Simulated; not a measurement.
# BN: Sn on a B site, part 2 of 3

What does Sn on a B site do to the electrons of BN? The defect is relaxed in a supercell and its densities are compared with the perfect crystal's.

DFT PBE, scalar-relativistic, plane waves, PAW. The steps go on from the part before.

## 4. The neutral defect

Contents of input.yaml:

```yaml
crystal:
  lattice:
    - [-3.830909, 2.211777, -4.226855]
    - [3.830909, -2.211777, -4.226855]
    - [-3.830909, -6.63533, 4.226855]
  atoms:
    - { symbol: Sn, position: [0.6755981222, 0.332130844, 0.0002640348], spin: 0.2 }
    - { symbol: B, position: [0.1736079038, 0.8357256054, 1.79906e-05] }
    - { symbol: B, position: [0.8375476234, -0.0097523334, 0.8302326769] }
    - { symbol: B, position: [0.3225403743, 0.4976522902, 0.8231166544] }
    - { symbol: B, position: [-0.000196321, 0.6656850272, 0.6625941878] }
    - { symbol: B, position: [0.4888519512, 0.1623002954, 0.6570770163] }
    - { symbol: B, position: [0.162184134, 0.3321549272, 0.4976534398] }
    - { symbol: B, position: [0.6645781398, 0.8345367295, 0.5024109152] }
    - { symbol: B, position: [0.3371765015, 0.0031069376, 0.3374578714] }
    - { symbol: B, position: [0.8317737499, 0.5052244823, 0.3429641977] }
    - { symbol: B, position: [0.4993517086, 0.6745953114, 0.1769486961] }
    - { symbol: B, position: [0.0072331978, 0.1600815719, 0.16976589] }
    - { symbol: B, position: [0.5872278522, 0.897720846, -9.2742e-06] }
    - { symbol: B, position: [0.0947112744, 0.4265479431, 1.15747e-05] }
    - { symbol: B, position: [0.7593388957, 0.5945806465, 0.8292914489] }
    - { symbol: B, position: [0.2348397378, 0.0774900893, 0.8235906756] }
    - { symbol: B, position: [0.9116191462, 0.2498145713, 0.665096226] }
    - { symbol: B, position: [0.4139265219, 0.7485863455, 0.6652383652] }
    - { symbol: B, position: [0.0804609981, 0.9160297148, 0.4979568725] }
    - { symbol: B, position: [0.5825236946, 0.4181017627, 0.5020809498] }
    - { symbol: B, position: [0.2465025845, 0.5847448719, 0.3349290983] }
    - { symbol: B, position: [0.7486549595, 0.0833273934, 0.3347785374] }
    - { symbol: B, position: [0.4111934374, 0.2539982215, 0.1765544713] }
    - { symbol: B, position: [0.9300460006, 0.7652399921, 0.1706427913] }
    - { symbol: "N", position: [0.8987526927, 0.5730361205, -0.0001025373], spin: 0.2 }
    - { symbol: "N", position: [0.3594658584, 0.0256888686, 2.6312e-05] }
    - { symbol: "N", position: [0.0139027073, 0.1891996235, 0.8334548092] }
    - { symbol: "N", position: [0.5171375469, 0.6790860457, 0.8287239353] }
    - { symbol: "N", position: [0.1833889859, 0.8489427363, 0.6620585311] }
    - { symbol: "N", position: [0.6845993543, 0.3536607729, 0.6670794565] }
    - { symbol: "N", position: [0.3510986382, 0.5191818201, 0.4992133171] }
    - { symbol: "N", position: [0.8519165931, 0.0199776809, 0.5008391245] }
    - { symbol: "N", position: [0.5213043998, 0.1868523117, 0.3379957599] }
    - { symbol: "N", position: [0.0174837755, 0.6865914677, 0.332932146] }
    - { symbol: "N", position: [0.6883975447, 0.8503423919, 0.1712714723] }
    - { symbol: "N", position: [0.1803546525, 0.3557631714, 0.1665754336] }
    - { symbol: "N", position: [0.7933168617, 0.0388672758, -4.74601e-05], spin: 0.2 }
    - { symbol: "N", position: [0.2830150653, 0.6052547371, 1.26592e-05] }
    - { symbol: "N", position: [0.9469917236, 0.770769587, 0.8252250497] }
    - { symbol: "N", position: [0.3845445452, 0.2540711732, 0.7969983273], spin: 0.2 }
    - { symbol: "N", position: [0.0942975925, 0.4379809973, 0.6611935039] }
    - { symbol: "N", position: [0.6002592725, 0.9368556145, 0.667213532] }
    - { symbol: "N", position: [0.2639728936, 0.1018508485, 0.4937425621] }
    - { symbol: "N", position: [0.7702939418, 0.6081452769, 0.5063608952] }
    - { symbol: "N", position: [0.433074974, 0.7768708711, 0.3388783415] }
    - { symbol: "N", position: [0.9330346552, 0.2696202917, 0.3328518627] }
    - { symbol: "N", position: [0.5872826864, 0.4571917569, 0.2032791982], spin: 0.2 }
    - { symbol: "N", position: [0.1217256577, 0.9455101447, 0.1747815571] }
magnetization:
  spin_polarized: true
basis:
  ecutwfc: 420
  fft_grid_basis: typed
kpoints:
  mp_grid: { grid: [2, 2, 2] }
hamiltonian:
  xc: pbe
  pseudopotentials: { kind: paw }
scf:
  occupations: { method: gaussian, width: 0.05 }
output:
  forces: true
  stress: false
  eigenvalues: true
  bader: true
  write_density: true
  volumetric_format: npy
  populations: true
```

Started as:

```sh
$ dft run input.yaml --threads 4 --pin off --max-ram 10240MiB --backend cpu --events-out ev --progress --plain --runs-dir out
```

Standard output, shortened:

```text
Warning: RAYON_NUM_THREADS=4 ignored (pool sized by the plan → 4); use --threads N
[...]
Pseudopotentials: kind: paw
Pseudopotential: Sn, paw, valence charge 14, recommended cutoff 420 eV (normal), Sn.paw
Pseudopotential: B, paw, valence charge 3, recommended cutoff 420 eV (normal), B.paw
Pseudopotential: N, paw, valence charge 5, recommended cutoff 420 eV (normal), N.paw
Functional definition: PBE
[...]
Crystal: 48 atoms, lattice volume = 286.517 Å³
Basis set: ecut = 420 eV, 5613 PW (Γ), exchange–correlation on 90×90×120 points (8 copies of the dense FFT grid, shifted against one another)
[...]
WARN: the starting moments were not kept: the SCF closed with an absolute magnetisation of 3.0e-5 μB, where they sum to 1 μB in size (5 sites). That is at most 0.1 of that sum. Measured as dr2_m measures the in/out step, that magnetisation stands 2.5e-11 eV from none, at or under the [...]
    34      N     -2.1650     0.0003     0.0000
    35      N     -2.1669     0.0002     0.0000
    36      N     -2.0743     0.0046     0.0000
    37      N     -2.1646     0.0003     0.0000
    38      N     -2.1809     0.0004     0.0000
    39      N     -2.0686     0.0049     0.0000
    40      N     -2.1684     0.0003     0.0000
    41      N     -2.1634     0.0002     0.0000
    42      N     -2.1763     0.0003     0.0000
    43      N     -2.1763     0.0003     0.0000
    44      N     -2.1684     0.0003     0.0000
    45      N     -2.1637     0.0002     0.0000
    46      N     -2.0690     0.0049     0.0000
    47      N     -2.1809     0.0004     0.0000
  estimated error of the sums over rays = 6.2e-4 e
```

It took 2.8 min on 4 threads of Arm Neoverse V1, shared host; peak memory 1.5 GiB.

Density of the defect cell less that of the perfect one in a lattice plane of the grid's cell (edges 6.12 and 6.12 Å, at 0.000 of the third edge), which holds Sn and B and N.

Ten even steps from ' ' (-2.18 e/Å³) to '@' (13.93 e/Å³):
```
....................................::::::......
................................................
................................................
................................................
................................................
................................................
..........................................::::::
::........................................::::::
....................................      ....::
....................................        ....
..............................::::....        ..
............................::--++==::..........
............................--**@@%%==::........
............................--**%%##--::........
............................::------::..........
....................................      ......
................................          ......
................................      ..........
........................................::::....
....................................::::::::....
```
Columns run along the first of these edges and rows up along the second, over one cell in 24 and 20 even steps from the bottom left corner. Atoms in the plane (fractional): Sn at (0.68, 0.33), B at (0.17, 0.84), B at (0.59, 0.90), B at (0.09, 0.43), N at (0.90, 0.57), N at (0.36, 0.03), N at (0.79, 0.04), N at (0.28, 0.61).

## 5. Energy-resolved densities of the defect cell

Edit input.yaml of step 4 so:

```diff
@@ -6,3 +6,3 @@
   atoms:
-    - { symbol: Sn, position: [0.6755981222, 0.332130844, 0.0002640348], spin: 0.2 }
+    - { symbol: Sn, position: [0.6755981222, 0.332130844, 0.0002640348] }
     - { symbol: B, position: [0.1736079038, 0.8357256054, 1.79906e-05] }
@@ -30,3 +30,3 @@
     - { symbol: B, position: [0.9300460006, 0.7652399921, 0.1706427913] }
-    - { symbol: "N", position: [0.8987526927, 0.5730361205, -0.0001025373], spin: 0.2 }
+    - { symbol: "N", position: [0.8987526927, 0.5730361205, -0.0001025373] }
     - { symbol: "N", position: [0.3594658584, 0.0256888686, 2.6312e-05] }
@@ -42,6 +42,6 @@
     - { symbol: "N", position: [0.1803546525, 0.3557631714, 0.1665754336] }
-    - { symbol: "N", position: [0.7933168617, 0.0388672758, -4.74601e-05], spin: 0.2 }
+    - { symbol: "N", position: [0.7933168617, 0.0388672758, -4.74601e-05] }
     - { symbol: "N", position: [0.2830150653, 0.6052547371, 1.26592e-05] }
     - { symbol: "N", position: [0.9469917236, 0.770769587, 0.8252250497] }
-    - { symbol: "N", position: [0.3845445452, 0.2540711732, 0.7969983273], spin: 0.2 }
+    - { symbol: "N", position: [0.3845445452, 0.2540711732, 0.7969983273] }
     - { symbol: "N", position: [0.0942975925, 0.4379809973, 0.6611935039] }
@@ -52,3 +52,3 @@
     - { symbol: "N", position: [0.9330346552, 0.2696202917, 0.3328518627] }
-    - { symbol: "N", position: [0.5872826864, 0.4571917569, 0.2032791982], spin: 0.2 }
+    - { symbol: "N", position: [0.5872826864, 0.4571917569, 0.2032791982] }
     - { symbol: "N", position: [0.1217256577, 0.9455101447, 0.1747815571] }
@@ -66,2 +66,3 @@
   occupations: { method: gaussian, width: 0.05 }
+  n_extra_bands: 18
 output:
@@ -70,5 +71,20 @@
   eigenvalues: true
-  bader: true
-  write_density: true
+  bader: false
+  write_density: false
   volumetric_format: npy
   populations: true
+  band_densities:
+    - { e_range: [-0.25, 0.25] }
+    - { e_range: [-1.2, 0.0] }
+    - { e_range: [0.0, 1.2] }
+  dos:
+    e_range: [-30, 8]
+    de: 0.02
+    method: { smearing: { sigma: 0.03, scheme: gaussian } }
+    projected: { site_lists: { B: [B], "N": ["N"], Sn: [Sn] } }
+checkpoint:
+  read: start.run
+  write: ck
+  compress: false
+  write_wavefunctions: false
+  write_every: 100000
```

Started as:

```sh
$ dft run input.yaml --threads 4 --pin off --max-ram 10240MiB --backend cpu --events-out ev --progress --plain --runs-dir out
```

Standard output, shortened:

```text
Warning: checkpoint.read: spin seed differs: saved 9e4919f740c0…, current 083a080d8c0e…; the loaded state replaces the seed-built initial guess (but the starting_ns of a DFT+U solve that opens without the state's occupation matrices), so the run may converge into the producing seed's [...]
Warning: RAYON_NUM_THREADS=4 ignored (pool sized by the plan → 4); use --threads N
scf.n_extra_bands = 18 over 102 filled bands (N_el = 203.0): the run solves 120 bands
[...]
Pseudopotentials: kind: paw
Pseudopotential: Sn, paw, valence charge 14, recommended cutoff 420 eV (normal), Sn.paw
[...]
    40      N      5.2845     0.0000
    41      N      5.2960     0.0000
    42      N      5.2816     0.0000
    43      N      5.2816     0.0000
    44      N      5.2844     0.0000
    45      N      5.2960     0.0000
    46      N      5.4356    -0.0000
    47      N      5.2770     0.0000
  spilling = 0.004074 (of n_electrons = 203.000000)
--- Band densities, each state counted as filled ---
  window                                       electrons  max residual (eV)  cut levels
  e_range: [-0.25, 0.25]             1.000000 + 1.000000             1.5e-4           0
  e_range: [-1.2, 0]                 0.500000 + 0.500000             1.6e-6           0
  e_range: [0, 1.2]                  1.125000 + 1.125000             1.7e-4           0
```

Wall time 15 s (4 threads of Arm Neoverse V1, shared host); peak memory 1.3 GiB.

A state near the Fermi level.

- Its character is N 2p (35 %), Sn 5s (25 %) and B 2p (25 %).
- The perfect supercell's gap is 5.2 eV at this level.

[end of part 2 of 3]
